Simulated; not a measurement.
**ZnCu: a relaxation**

The task is a relaxation on ZnCu. The structure is shown as the input types it.

Method: DFT, r2SCAN, PAW with the program's default frozen-core files, scalar-relativistic; relaxation of cell and atoms.

### Step 1. The structure to begin with

Symmetry: Pm-3m, No. 221, cubic system. The conventional cell has a = 2.335 Å, b = 2.335 Å, c = 2.335 Å, α = 90.00°, β = 90.00°, γ = 90.00°. Zn (site symmetry m-3m) has 8 Cu at 2.02 Å in its first shell of neighbours. Cu (site symmetry m-3m) is surrounded by 8 Zn at 2.02 Å.

As a file:

```
Zn Cu
1.0
     2.33496    0.00000    0.00000
     0.00000    2.33496    0.00000
     0.00000    0.00000    2.33496
Zn Cu
1 1
Direct
  0.50000 0.50000 0.50000
  0.00000 0.00000 0.00000
```

### Step 2. Input and run

Contents of input.yaml:

```yaml
crystal:
  lattice:
    - [2.33495722, 0.0, 0.0]
    - [0.0, 2.33495722, 0.0]
    - [0.0, 0.0, 2.33495722]
  atoms:
    - { symbol: Zn, position: [0.5, 0.5, 0.5] }
    - { symbol: Cu, position: [0.0, 0.0, 0.0] }
kpoints:
  mp_grid: { grid: [14, 14, 14] }
scf:
  occupations: { method: fermi_dirac, width: 0.05 }
  max_iter: 80
hamiltonian:
  xc: r2scan
  pseudopotentials: { kind: paw }
relax:
  f_tol: 0.002
  max_steps: 80
  cell: { p_target: 20 }
output:
  forces: true
  stress: true
```

Launch:

```bash
> dft run input.yaml --threads 1 --pin off --max-ram 2560MiB --backend cpu --events-out ev --progress --plain --runs-dir out
```

Log:

```text
Engine: dft
Pseudopotentials: kind: paw
Pseudopotential: Zn, paw, valence charge 12, recommended cutoff 500 eV (meta_gga), Zn.paw
Pseudopotential: Cu, paw, valence charge 19, recommended cutoff 500 eV (meta_gga), Cu.paw
Functional definition: r2SCAN
  parameter k0 = 0.174
  parameter k1 = 0.065
  parameter a1 = 4.9479
  exchange = r2scan_x(k0 = k0, k1 = k1, a1 = a1)
  correlation = r2scan_c
Crystal: 2 atoms, lattice volume = 12.730 Å³
Basis set: ecut = 500 eV, 341 PW (Γ), exchange–correlation on 72×72×72 points (64 copies of the dense FFT grid, shifted against one another)
Bands: 20, of which v1, the nominal top of the filled ones, is band 16 counted from 1 (15 counted from 0)
Symmetry: 48 space group operations
Space group: Pm-3m (ITA 221), of the structure as read, at distance tolerance 2.3e-5 Å
k-points: 120 of 2744
Non-local potential: Zn, projectors of the file, l = 0: 2, l = 1: 2, l = 2: 3, l = 3: 1
Non-local potential: Cu, projectors of the file, l = 0: 3, l = 1: 2, l = 2: 3, l = 3: 1
PAW form: soft (Blöchl's): semilocal exchange-correlation on the pseudo side does not see the compensation charge
PAW frozen core: Zn, regenerated for the run's functional (the file was generated under x = pbe(κ = 0.804, μ = 0.2195149727645171), c = pbe(β = 0.06672455060314922))
PAW frozen core: Cu, regenerated for the run's functional (the file was generated under x = pbe(κ = 0.804, μ = 0.2195149727645171), c = pbe(β = 0.06672455060314922))
PAW one-centre angular grid: Zn, 590 points (default); XC on 261 of its mesh's 2673 points in the sphere
PAW one-centre angular grid: Cu, 590 points (default); XC on 160 Gauss nodes
Initial density: superposition of atomic densities (neutral atoms: chi_scale 0, normalization atom), corrected by the library's trained network
Initial wavefunctions: pseudopotential atomic-orbital guess
Functional: x = r2scan, c = r2scan; τ floored in thin density (d = 2e-4 eV/Å³)
SCF iter   1: F=—  HF=-9948.065997 eV  |F-HF|=—  |Δ(HF+E_count)|=         —  Δρ=7.41e-2  dr2=3.32e-1  dr2_τ=5.50e-2  ethr=1.77e-3  ⟨swp⟩=5.7  Hψ=11921  notcnv=0
preconditioner: auto → none  [metal: Δε(μ)=0.064 eV  Ē_g=21.853 eV  σ=0.050 eV  W_gap=0.28  n_scr=6 (ndim 8)  ℏωp=49.9 eV  f_vac=0.000  D(μ)=0.33/eV (n_scr^D=0)  sad-step TF]
SCF iter   2: F=—  HF=-9948.074149 eV  |F-HF|=—  |Δ(HF+E_count)|=   8.15e-3  Δρ=1.58e-2  dr2=1.76e-2  dr2_τ=3.89e-3  ethr=1.07e-3  ⟨swp⟩=3.6  Hψ=5962  notcnv=0  defer=49
SCF iter   3: F=—  HF=-9948.061456 eV  |F-HF|=—  |Δ(HF+E_count)|=   1.27e-2  Δρ=1.81e-2  dr2=2.39e-2  dr2_τ=1.64e-4  ethr=5.66e-5  ⟨swp⟩=3.0  Hψ=4987  notcnv=0  defer=49
SCF iter   4: F=—  HF=-9948.061650 eV  |F-HF|=—  |Δ(HF+E_count)|=   1.94e-4  Δρ=1.58e-2  dr2=1.96e-2  dr2_τ=9.22e-5  ethr=5.66e-5  ⟨swp⟩=3.0  Hψ=5261  notcnv=0  defer=49
SCF iter   5: F=—  HF=-9948.054188 eV  |F-HF|=—  |Δ(HF+E_count)|=   7.46e-3  Δρ=9.63e-4  dr2=3.05e-5  dr2_τ=9.31e-7  ethr=5.66e-5  ⟨swp⟩=2.7  Hψ=4402  notcnv=0  defer=48
SCF iter   6: F=—  HF=-9948.054401 eV  |F-HF|=—  |Δ(HF+E_count)|=   2.13e-4  Δρ=4.22e-4  dr2=1.13e-5  dr2_τ=1.63e-7  ethr=9.83e-8  ⟨swp⟩=3.1  Hψ=5952  notcnv=0  defer=47
SCF iter   7: F=-9948.054396 eV  HF=-9948.054396 eV  |F-HF|=5.49e-8  |Δ(HF+E_count)|=   4.75e-6  Δρ=3.61e-5  dr2=7.39e-8  dr2_τ=4.65e-9  ethr=3.23e-10  ⟨swp⟩=5.0  Hψ=12868  notcnv=0
SCF 1 converged in 7 iterations: F = -9948.054396 eV  dr2 = 7.39e-8
relax step   1: F+E_penalty+E_count = -9948.05439618 eV  Δ(F+E_penalty+E_count) = +0.000e0 eV  max|allowed force component| = 1.841e-30 eV/Å  Δτ_max = 0.0000 Å  P = +456.855 GPa  Ω = 12.730 Å³  (7 SCF iters, dr2 threshold 1.00e-7 eV, accepted)
Crystal: 2 atoms, lattice volume = 14.684 Å³
Basis set: ecut = 500 eV, 365 PW (Γ), exchange–correlation on 72×72×72 points (64 copies of the dense FFT grid, shifted against one another)
Initial density: handed on by an earlier stage of this run
Initial wavefunctions: those handed on with the density
iter 1 solved again at ethr=4.50e-4 eV; its pass at ethr=3.10e-3 eV (dr2=1.39e-1 eV) is discarded
SCF iter   1: F=—  HF=-9951.800970 eV  |F-HF|=—  |Δ(HF+E_count)|=         —  Δρ=3.69e-2  dr2=1.38e-1  dr2_τ=4.33e-1  ethr=4.50e-4  ⟨swp⟩=2.0  Hψ=17146  notcnv=0
preconditioner: auto → none  [metal: Δε(μ)=0.063 eV  Ē_g=19.669 eV  σ=0.050 eV  W_gap=0.28  n_scr=6 (ndim 8)  ℏωp=46.5 eV  f_vac=0.000  D(μ)=0.45/eV (n_scr^D=0)]
SCF iter   2: F=—  HF=-9952.298060 eV  |F-HF|=—  |Δ(HF+E_count)|=   4.97e-1  Δρ=5.05e-2  dr2=1.86e-1  dr2_τ=1.80e-3  ethr=4.46e-4  ⟨swp⟩=3.2  Hψ=5369  notcnv=0
SCF iter   3: F=—  HF=-9952.250205 eV  |F-HF|=—  |Δ(HF+E_count)|=   4.79e-2  Δρ=1.20e-2  dr2=5.71e-3  dr2_τ=1.05e-4  ethr=4.46e-4  ⟨swp⟩=3.1  Hψ=4880  notcnv=0  defer=44
SCF iter   4: F=—  HF=-9952.255019 eV  |F-HF|=—  |Δ(HF+E_count)|=   4.81e-3  Δρ=5.28e-3  dr2=1.56e-3  dr2_τ=2.25e-5  ethr=1.84e-5  ⟨swp⟩=2.0  Hψ=4632  notcnv=0  defer=44
SCF iter   5: F=—  HF=-9952.257436 eV  |F-HF|=—  |Δ(HF+E_count)|=   2.42e-3  Δρ=3.99e-3  dr2=9.12e-4  dr2_τ=2.17e-5  ethr=5.05e-6  ⟨swp⟩=2.2  Hψ=4794  notcnv=0  defer=44
SCF iter   6: F=—  HF=-9952.257611 eV  |F-HF|=—  |Δ(HF+E_count)|=   1.75e-4  Δρ=2.07e-3  dr2=3.18e-4  dr2_τ=8.28e-7  ethr=2.94e-6  ⟨swp⟩=2.0  Hψ=3623  notcnv=0  defer=44
SCF iter   7: F=—  HF=-9952.257558 eV  |F-HF|=—  |Δ(HF+E_count)|=   5.25e-5  Δρ=4.73e-4  dr2=1.65e-5  dr2_τ=2.80e-8  ethr=1.03e-6  ⟨swp⟩=2.6  Hψ=4084  notcnv=0  defer=44
SCF iter   8: F=—  HF=-9952.257561 eV  |F-HF|=—  |Δ(HF+E_count)|=   2.62e-6  Δρ=2.25e-4  dr2=3.68e-6  dr2_τ=7.04e-9  ethr=5.33e-8  ⟨swp⟩=1.4  Hψ=2808  notcnv=0  defer=44
SCF iter   9: F=—  HF=-9952.257561 eV  |F-HF|=—  |Δ(HF+E_count)|=   5.41e-7  Δρ=7.72e-5  dr2=4.36e-7  dr2_τ=7.09e-10  ethr=1.19e-8  ⟨swp⟩=2.4  Hψ=3777  notcnv=0  defer=44
SCF iter  10: F=-9952.257560 eV  HF=-9952.257560 eV  |F-HF|=2.31e-10  |Δ(HF+E_count)|=   7.31e-8  Δρ=2.71e-6  dr2=3.26e-10  dr2_τ=3.86e-11  ethr=6.45e-10  ⟨swp⟩=5.3  Hψ=10308  notcnv=0
SCF 2 converged in 10 iterations: F = -9952.257560 eV  dr2 = 3.26e-10
relax step   2: F+E_penalty+E_count = -9952.25756044 eV  Δ(F+E_penalty+E_count) = -4.203e0 eV  max|allowed force component| = 1.578e-30 eV/Å  Δτ_max = 0.0000 Å  P = +254.427 GPa  Ω = 14.684 Å³  energy of the carried Pulay correction = -4.597e-3 eV  (10 SCF iters, dr2 threshold 2.00e-7 eV, accepted)
Crystal: 2 atoms, lattice volume = 16.829 Å³
Basis set: ecut = 500 eV, 437 PW (Γ), exchange–correlation on 72×72×72 points (64 copies of the dense FFT grid, shifted against one another)
iter 1 solved again at ethr=7.38e-4 eV; its pass at ethr=3.10e-3 eV (dr2=2.29e-1 eV) is discarded
SCF iter   1: F=—  HF=-9954.387722 eV  |F-HF|=—  |Δ(HF+E_count)|=         —  Δρ=4.45e-2  dr2=2.26e-1  dr2_τ=3.45e-1  ethr=7.38e-4  ⟨swp⟩=2.2  Hψ=18305  notcnv=0
preconditioner: auto → none  [metal: Δε(μ)=0.061 eV  Ē_g=17.904 eV  σ=0.050 eV  W_gap=0.27  n_scr=6 (ndim 8)  ℏωp=43.4 eV  f_vac=0.000  D(μ)=0.51/eV (n_scr^D=0)]
SCF iter   2: F=—  HF=-9954.871448 eV  |F-HF|=—  |Δ(HF+E_count)|=   4.84e-1  Δρ=6.38e-2  dr2=3.67e-1  dr2_τ=2.87e-3  ethr=7.30e-4  ⟨swp⟩=3.1  Hψ=5378  notcnv=0
SCF iter   3: F=—  HF=-9954.784370 eV  |F-HF|=—  |Δ(HF+E_count)|=   8.71e-2  Δρ=1.86e-2  dr2=2.31e-2  dr2_τ=3.33e-4  ethr=7.30e-4  ⟨swp⟩=3.3  Hψ=5032  notcnv=0  defer=43
SCF iter   4: F=—  HF=-9954.781579 eV  |F-HF|=—  |Δ(HF+E_count)|=   2.79e-3  Δρ=5.18e-3  dr2=1.83e-3  dr2_τ=2.14e-5  ethr=7.46e-5  ⟨swp⟩=2.1  Hψ=4543  notcnv=0  defer=43
SCF iter   5: F=—  HF=-9954.783045 eV  |F-HF|=—  |Δ(HF+E_count)|=   1.47e-3  Δρ=1.45e-3  dr2=8.96e-5  dr2_τ=4.04e-6  ethr=5.90e-6  ⟨swp⟩=2.0  Hψ=4682  notcnv=0  defer=43
SCF iter   6: F=—  HF=-9954.783487 eV  |F-HF|=—  |Δ(HF+E_count)|=   4.42e-4  Δρ=1.63e-3  dr2=2.22e-4  dr2_τ=1.02e-6  ethr=2.89e-7  ⟨swp⟩=3.0  Hψ=4464  notcnv=0  defer=43
SCF iter   7: F=—  HF=-9954.783457 eV  |F-HF|=—  |Δ(HF+E_count)|=   2.99e-5  Δρ=6.66e-4  dr2=3.71e-5  dr2_τ=8.68e-8  ethr=2.89e-7  ⟨swp⟩=2.8  Hψ=3962  notcnv=0  defer=43
SCF iter   8: F=-9954.783451 eV  HF=-9954.783451 eV  |F-HF|=1.61e-7  |Δ(HF+E_count)|=   6.14e-6  Δρ=4.72e-5  dr2=1.86e-7  dr2_τ=7.50e-10  ethr=6.45e-10  ⟨swp⟩=5.2  Hψ=14194  notcnv=0
SCF 3 converged in 8 iterations: F = -9954.783451 eV  dr2 = 1.86e-7
relax step   3: F+E_penalty+E_count = -9954.78345105 eV  Δ(F+E_penalty+E_count) = -2.526e0 eV  max|allowed force component| = 1.249e-30 eV/Å  Δτ_max = 0.0000 Å  P = +135.906 GPa  Ω = 16.829 Å³  energy of the carried Pulay correction = -8.949e-3 eV  (8 SCF iters, dr2 threshold 2.00e-7 eV, accepted)
[... from here on, the SCF cycles and remarks between the steps are left out ...]
relax step   4: F+E_penalty+E_count = -9956.23014117 eV  Δ(F+E_penalty+E_count) = -1.447e0 eV  max|allowed force component| = 4.799e-30 eV/Å  Δτ_max = 0.0000 Å  P = +64.679 GPa  Ω = 19.235 Å³  energy of the carried Pulay correction = -1.315e-2 eV  (10 SCF iters, dr2 threshold 2.00e-7 eV, accepted)
relax step   5: F+E_penalty+E_count = -9956.90412300 eV  Δ(F+E_penalty+E_count) = -6.740e-1 eV  max|allowed force component| = 2.301e-30 eV/Å  Δτ_max = 0.0000 Å  P = +21.988 GPa  Ω = 21.861 Å³  energy of the carried Pulay correction = -1.709e-2 eV  (10 SCF iters, dr2 threshold 2.00e-7 eV, accepted)
relax step   6: F+E_penalty+E_count = -9956.92633367 eV  Δ(F+E_penalty+E_count) = -2.221e-2 eV  max|allowed force component| = 1.683e-29 eV/Å  Δτ_max = 0.0000 Å  P = +19.888 GPa  Ω = 22.032 Å³  energy of the carried Pulay correction = -1.733e-2 eV  (8 SCF iters, dr2 threshold 2.00e-7 eV, accepted)
relax step   7: F+E_penalty+E_count = -9956.92519991 eV  Δ(F+E_penalty+E_count) = +1.134e-3 eV  max|allowed force component| = 4.207e-30 eV/Å  Δτ_max = 0.0000 Å  P = +19.999 GPa  Ω = 22.023 Å³  energy of the carried Pulay correction = -1.732e-2 eV  (4 SCF iters, dr2 threshold 3.12e-8 eV, accepted)
relax step   8: F+E_penalty+E_count = -9956.95783402 eV  Δ(F+E_penalty+E_count) = -3.263e-2 eV  max|allowed force component| = 2.925e-30 eV/Å  Δτ_max = 0.0000 Å  P = +22.036 GPa  Ω = 22.023 Å³  stress off target by 2.04e0 GPa  SCF on the basis re-selected at this cell (its energy is not comparable with the rows above)  (9 SCF iters)
relax step   9: F+E_penalty+E_count = -9956.98013272 eV  Δ(F+E_penalty+E_count) = -2.230e-2 eV  max|allowed force component| = 5.654e-30 eV/Å  Δτ_max = 0.0000 Å  P = +20.256 GPa  Ω = 22.193 Å³  energy of the carried Pulay correction = -7.813e-5 eV  (8 SCF iters, dr2 threshold 2.00e-7 eV, accepted)
relax step  10: F+E_penalty+E_count = -9956.98309668 eV  Δ(F+E_penalty+E_count) = -2.964e-3 eV  max|allowed force component| = 4.470e-30 eV/Å  Δτ_max = 0.0000 Å  P = +20.015 GPa  Ω = 22.217 Å³  energy of the carried Pulay correction = -8.919e-5 eV  (4 SCF iters, dr2 threshold 1.64e-7 eV, accepted)
iter 1 solved again at ethr=3.72e-8 eV; its pass at ethr=3.10e-3 eV (dr2=1.15e-5 eV) is discarded
SCF iter   1: F=—  HF=-9956.983098 eV  |F-HF|=—  |Δ(HF+E_count)|=         —  Δρ=3.48e-4  dr2=6.12e-7  dr2_τ=2.58e-8  ethr=3.72e-8  ⟨swp⟩=3.4  Hψ=17950  notcnv=0
preconditioner: auto → none  [metal: Δε(μ)=0.101 eV  Ē_g=14.602 eV  σ=0.050 eV  W_gap=0.41  n_scr=6 (ndim 8)  ℏωp=37.8 eV  f_vac=0.000  D(μ)=0.35/eV (n_scr^D=0)]
SCF iter   2: F=—  HF=-9956.983166 eV  |F-HF|=—  |Δ(HF+E_count)|=   6.80e-5  Δρ=1.73e-4  dr2=1.19e-7  dr2_τ=1.40e-6  ethr=1.97e-9  ⟨swp⟩=2.0  Hψ=3866  notcnv=0
SCF iter   3: F=—  HF=-9956.983192 eV  |F-HF|=—  |Δ(HF+E_count)|=   2.59e-5  Δρ=3.28e-5  dr2=4.82e-8  dr2_τ=3.44e-8  ethr=3.85e-10  ⟨swp⟩=2.0  Hψ=3843  notcnv=0
SCF iter   4: F=—  HF=-9956.983192 eV  |F-HF|=—  |Δ(HF+E_count)|=   4.78e-7  Δρ=1.64e-5  dr2=8.19e-9  dr2_τ=9.76e-9  ethr=1.55e-10  ⟨swp⟩=2.0  Hψ=3753  notcnv=0
SCF iter   5: F=—  HF=-9956.983193 eV  |F-HF|=—  |Δ(HF+E_count)|=   1.84e-7  Δρ=1.21e-5  dr2=1.58e-8  dr2_τ=1.45e-9  ethr=2.64e-11  ⟨swp⟩=2.0  Hψ=4262  notcnv=0
SCF iter   6: F=—  HF=-9956.983193 eV  |F-HF|=—  |Δ(HF+E_count)|=   2.71e-8  Δρ=3.59e-6  dr2=1.42e-9  dr2_τ=1.09e-10  ethr=2.64e-11  ⟨swp⟩=2.0  Hψ=3495  notcnv=0
SCF iter   7: F=-9956.983193 eV  HF=-9956.983193 eV  |F-HF|=6.37e-11  |Δ(HF+E_count)|=   2.35e-9  Δρ=3.51e-7  dr2=1.01e-11  dr2_τ=2.60e-12  ethr=1.00e-12  ⟨swp⟩=5.4  Hψ=13504  notcnv=0
SCF 11 converged in 7 iterations: F = -9956.983193 eV  dr2 = 1.01e-11
relax step  11: F+E_penalty+E_count = -9956.98319267 eV  Δ(F+E_penalty+E_count) = -9.599e-5 eV  max|allowed force component| = 3.139e-30 eV/Å  Δτ_max = 0.0000 Å  P = +20.017 GPa  Ω = 22.217 Å³  stress off target by 1.66e-2 GPa  SCF on the basis re-selected at this cell (its energy is not comparable with the rows above)  (7 SCF iters)
basis re-selected at this cell: Δ(F+E_penalty+E_count) = -9.599e-5 eV, ΔP = +0.002 GPa vs the last step (what re-selecting the basis moved, of the pressure what is left beyond the Pulay correction that the steps carried, after the strain that the cell walked since its last selection, with what the two solves' SCF thresholds leave and, on support functions, any second-order correction that the steps lacked; it is no measure of the basis error at this ecutwfc). This SCF's stress stands 1.66e-2 GPa from its target on what of the cell is left free (relax.cell.stress_tol is 5.00e-2 GPa) and its largest allowed force component is 3.14e-30 eV/Å (relax.f_tol is 2.00e-3 eV/Å): within both
SCF converged after 7 iterations
Free energy (F): -9956.983193 eV
Harris-Foulkes:  -9956.983193 eV  (|F-HF|=6.37e-11)
Internal energy: -9956.980319 eV  (E = F + TS)
E sigma→0 (E₀):  -9956.981756 eV
Entropy (-TS):   -0.002873 eV (-1.437 meV/atom)
Fermi energy:    17.121771 eV
--- Per-component energies (eV) ---
  E_band       = -276.702624
  E_kinetic    = 434.327061
  E_local      = -5461.938751  (includes V_loc(G=0)·N_el)
  E_nonlocal   = 1008.372072
  E_hartree    = 2402.931365
  E_xc         = -211.273075
  E_vxc        = -183.743751  (∫ρ·V_xc dr)
  E_paw        = -3522.697275  (= ΣΔE_a)
  E_vpaw       = -892.073299  (= ΣTr[D̂ρ^β])
  E_aug_tail   = 0.000097  (compensation charges beyond the density's cutoff)
  E_vtau       = 12.490981  (kinetic-family band-sum trace: ∫τ·v_τ [+ j·A + Jᵃ·Aᵃ] dr)
  E_ewald      = -4606.218087
  E_core_change = -0.483727  (= ΣΔE_core)
  E_smearing   = -0.002873  (= −TS)
  E_closure    = 0.000000  (closes the sum)
  Σ components = -9956.983193   (vs F -9956.983193, Δ=0.00e0)
--- Forces (eV/Å), atoms counted from 1 ---
  atom   1  Zn     0.00000000     0.00000000     0.00000000
  atom   2  Cu    -0.00000000    -0.00000000    -0.00000000
  max |Σ_I F_I| component: 4.24e-30 eV/Å
--- Stress (GPa, compression-positive) ---
       20.016640      -0.000000      -0.000000
       -0.000000      20.016640      -0.000000
       -0.000000      -0.000000      20.016640
  P = ⅓ Tr σ = 20.0166 GPa (200.166 kbar)
--- Relaxed structure (9 steps of the walk, 9 accepted, 2 SCFs on fresh bases) ---
  F+E_penalty+E_count = -9956.98319267 eV   max|allowed force component| = 3.139e-30 eV/Å   (the final SCF, on the basis selected at the relaxed cell)
  cell:  # Å, volume = 22.2165 Å³
    - [2.8112023268384463, -2.9169813949365007e-33, -2.1265476469275726e-34]
    - [-2.9169813949365007e-33, 2.8112023268384463, 0.0]
    - [-2.1265476469275726e-34, 0.0, 2.8112023268384463]
  atoms:
    - { symbol: Zn, position: [0.5, 0.5, 0.5] }
    - { symbol: Cu, position: [-2.577576593120398e-35, 8.591921977819077e-37, 1.3675038153333461e-48] }
```

Run time: 1.9 min. Hardware: 1 thread of Arm Neoverse N1, shared host; peak memory 0.42 GiB.

### Step 3. Can this be trusted?

The program finished normally. That alone doesn't make the input a sound one.

The structure was scaled down until the atoms press into each other. The shortest distance in the input is 2.02 Å, between atoms 1 (Zn) and 2 (Cu).

Remedy: use the intended lattice or bond lengths.

### Step 4. A check with that setting changed

Besides the cure, the input differs in scf.max_iter.

Edit input.yaml of step 2 so:

```diff
@@ -2,5 +2,5 @@
   lattice:
-    - [2.33495722, 0.0, 0.0]
-    - [0.0, 2.33495722, 0.0]
-    - [0.0, 0.0, 2.33495722]
+    - [2.91869652452, 0.0, 0.0]
+    - [0.0, 2.91869652452, 0.0]
+    - [0.0, 0.0, 2.91869652452]
   atoms:
@@ -12,3 +12,2 @@
   occupations: { method: fermi_dirac, width: 0.05 }
-  max_iter: 80
 hamiltonian:
```

Launch:

```bash
> dft run input.yaml --threads 1 --pin off --max-ram 2560MiB --backend cpu --events-out ev --progress --plain --runs-dir out
```

Excerpt of the output:

```text
[...]
Basis set: ecut = 500 eV, 619 PW (Γ), exchange–correlation on 96×96×96 points (64 copies of the dense FFT grid, shifted against one another)
[...]
k-points: 120 of 2744
[...]
SCF iter   1: F=—  HF=-9957.160356 eV  |F-HF|=—  |Δ(HF+E_count)|=         —  Δρ=3.33e-2  dr2=1.52e-1  dr2_τ=2.16e-3  ethr=1.77e-3  ⟨swp⟩=5.5  Hψ=10508  notcnv=0
preconditioner: auto → none  [metal: Δε(μ)=0.133 eV  Ē_g=13.774 eV  σ=0.050 eV  W_gap=0.46  n_scr=6 (ndim 8)  ℏωp=35.7 eV  f_vac=0.000  D(μ)=0.32/eV (n_scr^D=0)  sad-step TF]
SCF iter   2: F=—  HF=-9957.143296 eV  |F-HF|=—  |Δ(HF+E_count)|=   1.71e-2  Δρ=1.16e-2  dr2=1.50e-2  dr2_τ=1.25e-3  ethr=4.92e-4  ⟨swp⟩=3.2  Hψ=5653  notcnv=0  defer=36
[...]
relax step   1: F+E_penalty+E_count = -9957.13114319 eV  Δ(F+E_penalty+E_count) = +0.000e0 eV  max|allowed force component| = 1.019e-30 eV/Å  Δτ_max = 0.0000 Å  P = -0.016 GPa  Ω = 24.864 Å³  (8 SCF iters, dr2 threshold 1.00e-7 eV, accepted)
[...]
Basis set: ecut = 500 eV, 587 PW (Γ), exchange–correlation on 96×96×96 points (64 copies of the dense FFT grid, shifted against one another)
[...]
relax step   2: F+E_penalty+E_count = -9957.04402819 eV  Δ(F+E_penalty+E_count) = +8.712e-2 eV  max|allowed force component| = 1.078e-29 eV/Å  Δτ_max = 0.0000 Å  P = +14.721 GPa  Ω = 22.775 Å³  energy of the carried Pulay correction = +8.464e-4 eV  (9 SCF iter
[...]
relax step   3: F+E_penalty+E_count = -9956.97020253 eV  Δ(F+E_penalty+E_count) = +7.383e-2 eV  max|allowed force component| = 2.465e-30 eV/Å  Δτ_max = 0.0000 Å  P = +21.165 GPa  Ω = 22.110 Å³  energy of the carried Pulay correction = +1.132e-3 eV  (9 SCF iter
[...]
relax step   4: F+E_penalty+E_count = -9956.98471168 eV  Δ(F+E_penalty+E_count) = -1.451e-2 eV  max|allowed force component| = 8.053e-31 eV/Å  Δτ_max = 0.0000 Å  P = +19.993 GPa  Ω = 22.224 Å³  energy of the carried Pulay correction = +1.082e-3 eV  (8 SCF iter
[...]
relax step   5: F+E_penalty+E_count = -9956.98408346 eV  Δ(F+E_penalty+E_count) = +6.282e-4 eV  max|allowed force component| = 2.728e-30 eV/Å  Δτ_max = 0.0000 Å  P = +19.944 GPa  Ω = 22.224 Å³  stress off target by 5.58e-2 GPa  SCF on the basis re-selected at 
[...]
relax step   6: F+E_penalty+E_count = -9956.98341020 eV  Δ(F+E_penalty+E_count) = +6.733e-4 eV  max|allowed force component| = 1.578e-30 eV/Å  Δτ_max = 0.0000 Å  P = +19.999 GPa  Ω = 22.218 Å³  energy of the carried Pulay correction = +2.409e-6 eV  (4 SCF iter
[...]
SCF iter   5: F=—  HF=-9956.983403 eV  |F-HF|=—  |Δ(HF+E_count)|=  1.87e-10  Δρ=1.20e-6  dr2=1.67e-10  dr2_τ=1.27e-12  ethr=1.00e-12  ⟨swp⟩=6.1  Hψ=11992  notcnv=0
SCF iter   6: F=-9956.983403 eV  HF=-9956.983403 eV  |F-HF|=0.00e0  |Δ(HF+E_count)|=  4.00e-11  Δρ=2.29e-8  dr2=7.32e-14  dr2_τ=5.36e-14  ethr=1.00e-12  ⟨swp⟩=4.6  Hψ=12597  notcnv=0
[...]
relax step   7: F+E_penalty+E_count = -9956.98340276 eV  Δ(F+E_penalty+E_count) = +7.450e-6 eV  max|allowed force component| = 2.071e-30 eV/Å  Δτ_max = 0.0000 Å  P = +19.999 GPa  Ω = 22.218 Å³  stress off target by 5.95e-4 GPa  SCF on the basis re-selected at 
[...]
SCF converged after 6 iterations
Free energy (F): -9956.983403 eV
[...]
E sigma→0 (E₀):  -9956.981966 eV
[...]
Fermi energy:    17.120132 eV
[...]
  P = ⅓ Tr σ = 19.9994 GPa (199.994 kbar)
--- Relaxed structure (5 steps of the walk, 5 accepted, 2 SCFs on fresh bases) ---
[...]
```

Wall time 96 s (1 thread of Arm Neoverse N1, shared host); peak memory 0.44 GiB.

```csv
run,ending,energy change,pressure (GPa),gap (eV),force (eV/Å),cycles,time
first try,converged,+0.1 meV/atom,20.0,0.00,0.00,85,1.9 min
second try,converged,0,20.0,0.00,0.00,51,96 s
```

### Step 5. Summary of results

| quantity | value |
| --- | --- |
| first try | converged |
| setting under test | structure |
| second try | converged |
| energy (zero set by the potentials) | -9956.9834 eV |
| pressure | 20.00 GPa |
| gap on the mesh | none (metal on this mesh) |
| largest force | 0.000 eV/Å |

**Reading.** Both runs end at the same energy: the doubtful setting did not spoil the result here, but it cost 85 cycles against 51.
